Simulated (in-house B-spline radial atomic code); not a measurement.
# Rn⁵⁷⁺: excited configurations

How much energy does it take to promote electrons of Rn⁵⁷⁺ to other shells? Each configuration is solved by itself and compared with the reference.

The numbers are computed with in-house B-spline radial atomic code version 1 (Dirac-Hartree-Fock, average of configuration, Fermi nucleus, basis-set limit), except any that are marked as measured or tabulated.

### Step 1. The atom as given

```
element       : radon (Z = 86)
charge        : +57
electrons     : 29
configuration : [Ar] 3d10 4s1
Hamiltonian   : Dirac-Coulomb
nucleus       : Fermi, rms radius 5.691 fm
```

Outer shells as boxes (Hund's rule):

[Ar] 3d10 4s1
```
[Ar] core
3d [↑↓][↑↓][↑↓][↑↓][↑↓]
4s [↑ ]
```

The boxes draw the filling by Hund's rule, which heavy ions in jj coupling don't follow; these runs average over all states of the configuration.

Settings, as recorded:

```ini
Z = 86
electrons = 29.0
configuration = [Ar] 3d10 4s1
hamiltonian = dirac
method = hf
spin_polarised = False
nucleus = fermi
rms_radius = 5.6915
mass_number = 222
atomic_mass = 222.017576017
speed_of_light = 137.035999084
```

From the earlier run of the reference: total energy -20949.181994 hartree. Levels, eight at most:

```tsv
orbital	occupation	energy (eV)	<r> (bohr)
2p1/2	2	-20817.9	0.05096
2p3/2	4	-18048.5	0.06028
3s1/2	2	-7674.89	0.1592
3p1/2	2	-7364.82	0.1499
3p3/2	4	-6701.21	0.1653
3d3/2	4	-6224.31	0.1429
3d5/2	6	-6084.52	0.1476
4s1/2	1	-3782.57	0.3144
```

### Step 2. Configuration [Ar] 3d9 4s1 6p1

Changes to the settings of step 1:

```diff
@@ -2,3 +2,3 @@
 electrons = 29.0
-configuration = [Ar] 3d10 4s1
+configuration = [Ar] 3d9 4s1 6p1
 hamiltonian = dirac
```

The program writes no log. Results of the run, from its result record (rounded, main fields):

```text
{
  "status": "converged",
  "iterations": 8,
  "energy [hartree]": {"total": -20777.0046029, "kinetic": 25021.1765951, "nuclear": -48840.4442415, "coulomb": 3319.33215489, "exact_exchange": -277.069111447},
  "breit [hartree]": {"gaunt": 30.41601, "retardation": -3.085609, "frequency_dependence": -0.6926786},
  "qed [hartree]": {"self_energy": 25.33896, "uehling": -5.740098, "wichmann_kroll": 0.2815047},
  "recoil [hartree]": 0.03248845,
  "total_with_corrections [hartree]": -20730.45402,
  "orbitals [hartree, bohr; first row names the columns]": [
    ["name", "occ", "eps", "<r>"],
    ["1s1/2", 2.0, -3771.6571, 0.015041],
    ["2s1/2", 2.0, -796.29156, 0.062313],
    ["2p1/2", 2.0, -770.48683, 0.050933],
    ["2p3/2", 4.0, -668.63621, 0.060236],
    ["3s1/2", 2.0, -285.83882, 0.15858],
    ["3p1/2", 2.0, -274.53487, 0.14931],
    ["3p3/2", 4.0, -249.91671, 0.16457],
    ["3d3/2", 3.6, -232.96085, 0.14202],
    ["3d5/2", 5.4, -227.75677, 0.14666],
    ["4s1/2", 1.0, -141.04403, 0.31212],
    ["6p1/2", 0.33333, -54.785391, 0.77802],
    ["6p3/2", 0.66667, -52.590015, 0.81126]
  ],
  "sum_r [bohr^k]": {"-1": 567.9986, "1": 4.187107, "2": 1.316418},
  "energy_minus_base [hartree]": 172.177391,
  "energy_minus_base_with_corrections [hartree]": 171.985876
}
```

Wall time 0.81 s (1 thread, shared host).

energy_minus_base is the energy less that of the reference run.

### Step 3. Run with [Ar] 3d10 5p1

Changes to the settings of step 2:

```diff
@@ -2,3 +2,3 @@
 electrons = 29.0
-configuration = [Ar] 3d9 4s1 6p1
+configuration = [Ar] 3d10 5p1
 hamiltonian = dirac
```

Main fields:

```text
{
  "status": "converged",
  "iterations": 8,
  "energy [hartree]": {"total": -20888.91419, "kinetic": 25107.8222665, "nuclear": -49126.7510523, "coulomb": 3416.56086288, "exact_exchange": -286.546267012},
  "breit [hartree]": {"gaunt": 30.58417, "retardation": -3.110257, "frequency_dependence": -0.696212},
  "qed [hartree]": {"self_energy": 25.20273, "uehling": -5.708738, "wichmann_kroll": 0.2800378},
  "recoil [hartree]": 0.03234053,
  "total_with_corrections [hartree]": -20842.3301207,
  "orbitals [hartree, bohr; first row names the columns]": [
    ["name", "occ", "eps", "<r>"],
    ["1s1/2", 2.0, -3767.7155, 0.01504],
    ["2s1/2", 2.0, -792.26316, 0.062346],
    ["2p1/2", 2.0, -766.48991, 0.050955],
    ["2p3/2", 4.0, -664.68592, 0.060275],
    ["3s1/2", 2.0, -283.13719, 0.15911],
    ["3p1/2", 2.0, -271.85575, 0.14984],
    ["3p3/2", 4.0, -247.43315, 0.1652],
    ["3d3/2", 4.0, -229.96541, 0.14277],
    ["3d5/2", 6.0, -224.81785, 0.14745],
    ["5p1/2", 0.33333, -81.368283, 0.51898],
    ["5p3/2", 0.66667, -77.413, 0.5464]
  ],
  "sum_r [bohr^k]": {"-1": 571.3273, "1": 3.769538, "2": 0.8424462},
  "energy_minus_base [hartree]": 60.2678036,
  "energy_minus_base_with_corrections [hartree]": 60.1097749
}
```

Run time: 0.68 s. Hardware: 1 thread, shared host.

### Step 4. Run with [Ne] 3s2 3p5 3d10 4s1 8p1

Changes to the settings of step 3:

```diff
@@ -2,3 +2,3 @@
 electrons = 29.0
-configuration = [Ar] 3d10 5p1
+configuration = [Ne] 3s2 3p5 3d10 4s1 8p1
 hamiltonian = dirac
```

Main fields:

```text
{
  "status": "converged",
  "iterations": 8,
  "energy [hartree]": {"total": -20723.8904674, "kinetic": 24935.588456, "nuclear": -48689.6015576, "coulomb": 3305.95903598, "exact_exchange": -275.83640178},
  "breit [hartree]": {"gaunt": 30.14433, "retardation": -3.046177, "frequency_dependence": -0.6731481},
  "qed [hartree]": {"self_energy": 25.28625, "uehling": -5.735851, "wichmann_kroll": 0.281234},
  "recoil [hartree]": 0.03239388,
  "total_with_corrections [hartree]": -20677.6014393,
  "orbitals [hartree, bohr; first row names the columns]": [
    ["name", "occ", "eps", "<r>"],
    ["1s1/2", 2.0, -3773.0236, 0.015039],
    ["2s1/2", 2.0, -796.68861, 0.062302],
    ["2p1/2", 2.0, -770.97086, 0.050961],
    ["2p3/2", 4.0, -669.0275, 0.060283],
    ["3s1/2", 2.0, -285.95414, 0.15866],
    ["3p1/2", 1.6667, -275.05222, 0.14932],
    ["3p3/2", 3.3333, -250.48571, 0.16456],
    ["3d3/2", 4.0, -233.15824, 0.14213],
    ["3d5/2", 6.0, -227.97375, 0.14676],
    ["4s1/2", 1.0, -141.55702, 0.31214],
    ["8p1/2", 0.33333, -29.56276, 1.4548],
    ["8p3/2", 0.66667, -28.685785, 1.4998]
  ],
  "sum_r [bohr^k]": {"-1": 566.2446, "1": 4.858485, "2": 3.056616},
  "energy_minus_base [hartree]": 225.291526,
  "energy_minus_base_with_corrections [hartree]": 224.838456
}
```

Wall time 0.87 s (1 thread, shared host).

### Step 5. [Ar] 3d9 4s1 7f1

Changes to the settings of step 4:

```diff
@@ -2,3 +2,3 @@
 electrons = 29.0
-configuration = [Ne] 3s2 3p5 3d10 4s1 8p1
+configuration = [Ar] 3d9 4s1 7f1
 hamiltonian = dirac
```

Main fields:

```text
{
  "status": "converged",
  "iterations": 8,
  "energy [hartree]": {"total": -20759.0312138, "kinetic": 24999.8380239, "nuclear": -48789.4870016, "coulomb": 3307.58453567, "exact_exchange": -276.966771793},
  "breit [hartree]": {"gaunt": 30.37408, "retardation": -3.07891, "frequency_dependence": -0.6909227},
  "qed [hartree]": {"self_energy": 25.33461, "uehling": -5.739848, "wichmann_kroll": 0.2814868},
  "recoil [hartree]": 0.03248114,
  "total_with_corrections [hartree]": -20712.5182365,
  "orbitals [hartree, bohr; first row names the columns]": [
    ["name", "occ", "eps", "<r>"],
    ["1s1/2", 2.0, -3772.2191, 0.01504],
    ["2s1/2", 2.0, -796.74752, 0.06231],
    ["2p1/2", 2.0, -770.95958, 0.05093],
    ["2p3/2", 4.0, -669.09254, 0.060232],
    ["3s1/2", 2.0, -286.21756, 0.15856],
    ["3p1/2", 2.0, -274.91556, 0.1493],
    ["3p3/2", 4.0, -250.29169, 0.16456],
    ["3d3/2", 3.6, -233.34966, 0.142],
    ["3d5/2", 5.4, -228.14302, 0.14664],
    ["4s1/2", 1.0, -141.37882, 0.31207],
    ["7f5/2", 0.42857, -35.41103, 1.1232],
    ["7f7/2", 0.57143, -35.30091, 1.1273]
  ],
  "sum_r [bohr^k]": {"-1": 567.4061, "1": 4.512081, "2": 2.031146},
  "energy_minus_base [hartree]": 190.15078,
  "energy_minus_base_with_corrections [hartree]": 189.921659
}
```

Wall time 1 s (1 thread, shared host).

### Step 6. Configuration [Ar] 3d9 4s1 5p1

Changes to the settings of step 5:

```diff
@@ -2,3 +2,3 @@
 electrons = 29.0
-configuration = [Ar] 3d9 4s1 7f1
+configuration = [Ar] 3d9 4s1 5p1
 hamiltonian = dirac
```

Main fields:

```text
{
  "status": "converged",
  "iterations": 8,
  "energy [hartree]": {"total": -20802.698538, "kinetic": 25049.5606308, "nuclear": -48913.8928928, "coulomb": 3338.95035928, "exact_exchange": -277.316635242},
  "breit [hartree]": {"gaunt": 30.45446, "retardation": -3.092058, "frequency_dependence": -0.6940242},
  "qed [hartree]": {"self_energy": 25.34198, "uehling": -5.740212, "wichmann_kroll": 0.2815149},
  "recoil [hartree]": 0.03250742,
  "total_with_corrections [hartree]": -20756.114375,
  "orbitals [hartree, bohr; first row names the columns]": [
    ["name", "occ", "eps", "<r>"],
    ["1s1/2", 2.0, -3770.8254, 0.015041],
    ["2s1/2", 2.0, -795.54341, 0.062317],
    ["2p1/2", 2.0, -769.72567, 0.050936],
    ["2p3/2", 4.0, -667.88823, 0.060239],
    ["3s1/2", 2.0, -285.1872, 0.15861],
    ["3p1/2", 2.0, -273.87911, 0.14934],
    ["3p3/2", 4.0, -249.27304, 0.16461],
    ["3d3/2", 3.6, -232.29378, 0.14206],
    ["3d5/2", 5.4, -227.09356, 0.1467],
    ["4s1/2", 1.0, -140.51838, 0.31231],
    ["5p1/2", 0.33333, -81.665797, 0.51725],
    ["5p3/2", 0.66667, -77.692602, 0.54469]
  ],
  "sum_r [bohr^k]": {"-1": 568.8527, "1": 3.92334, "2": 0.9215706},
  "energy_minus_base [hartree]": 146.483455,
  "energy_minus_base_with_corrections [hartree]": 146.325521
}
```

Run time: 0.79 s. Hardware: 1 thread, shared host.

### Step 7. The excitation energies

| net move | configuration | energy above the reference (eV) | with Breit, QED, recoil (eV) | largest <r> (bohr) |
| --- | --- | --- | --- | --- |
| 4s → 5p | [Ar] 3d10 5p1 | 1639.97 | 1635.67 | 0.546 |
| 3d → 5p | [Ar] 3d9 4s1 5p1 | 3986.02 | 3981.72 | 0.545 |
| 3d → 6p | [Ar] 3d9 4s1 6p1 | 4685.19 | 4679.97 | 0.811 |
| 3d → 7f | [Ar] 3d9 4s1 7f1 | 5174.27 | 5168.03 | 1.13 |
| 3p → 8p | [Ne] 3s2 3p5 3d10 4s1 8p1 | 6130.49 | 6118.17 | 1.50 |

Quantum defects of the promoted electron, δ = n − ζ/√(−2ε) with ζ = 58 and ε its orbital energy in hartree:

| promotion | δ |
| --- | --- |
| 4s → 5p | 0.378 |
| 3d → 5p | 0.386 |
| 3d → 6p | 0.384 |
| 3d → 7f | 0.102 |
| 3p → 8p | 0.381 |

What this shows: At the bottom stands 4s → 5p (1639.97 eV), at the top 3p → 8p (6130.49 eV). 4 of them lie more than 2 % above the ionisation threshold that Koopmans' theorem gives (3782.57 eV), where such states can decay by emitting an electron. Of those tabulated, the defect is largest for 5p (0.39) and least for 7f (0.10); at this charge much of the defect is relativistic. Two partly filled shells share a symmetry and can mix in the average, which may lower the energy, for: 3p → 8p. These are averages over configurations, without correlation, not spectroscopic levels.
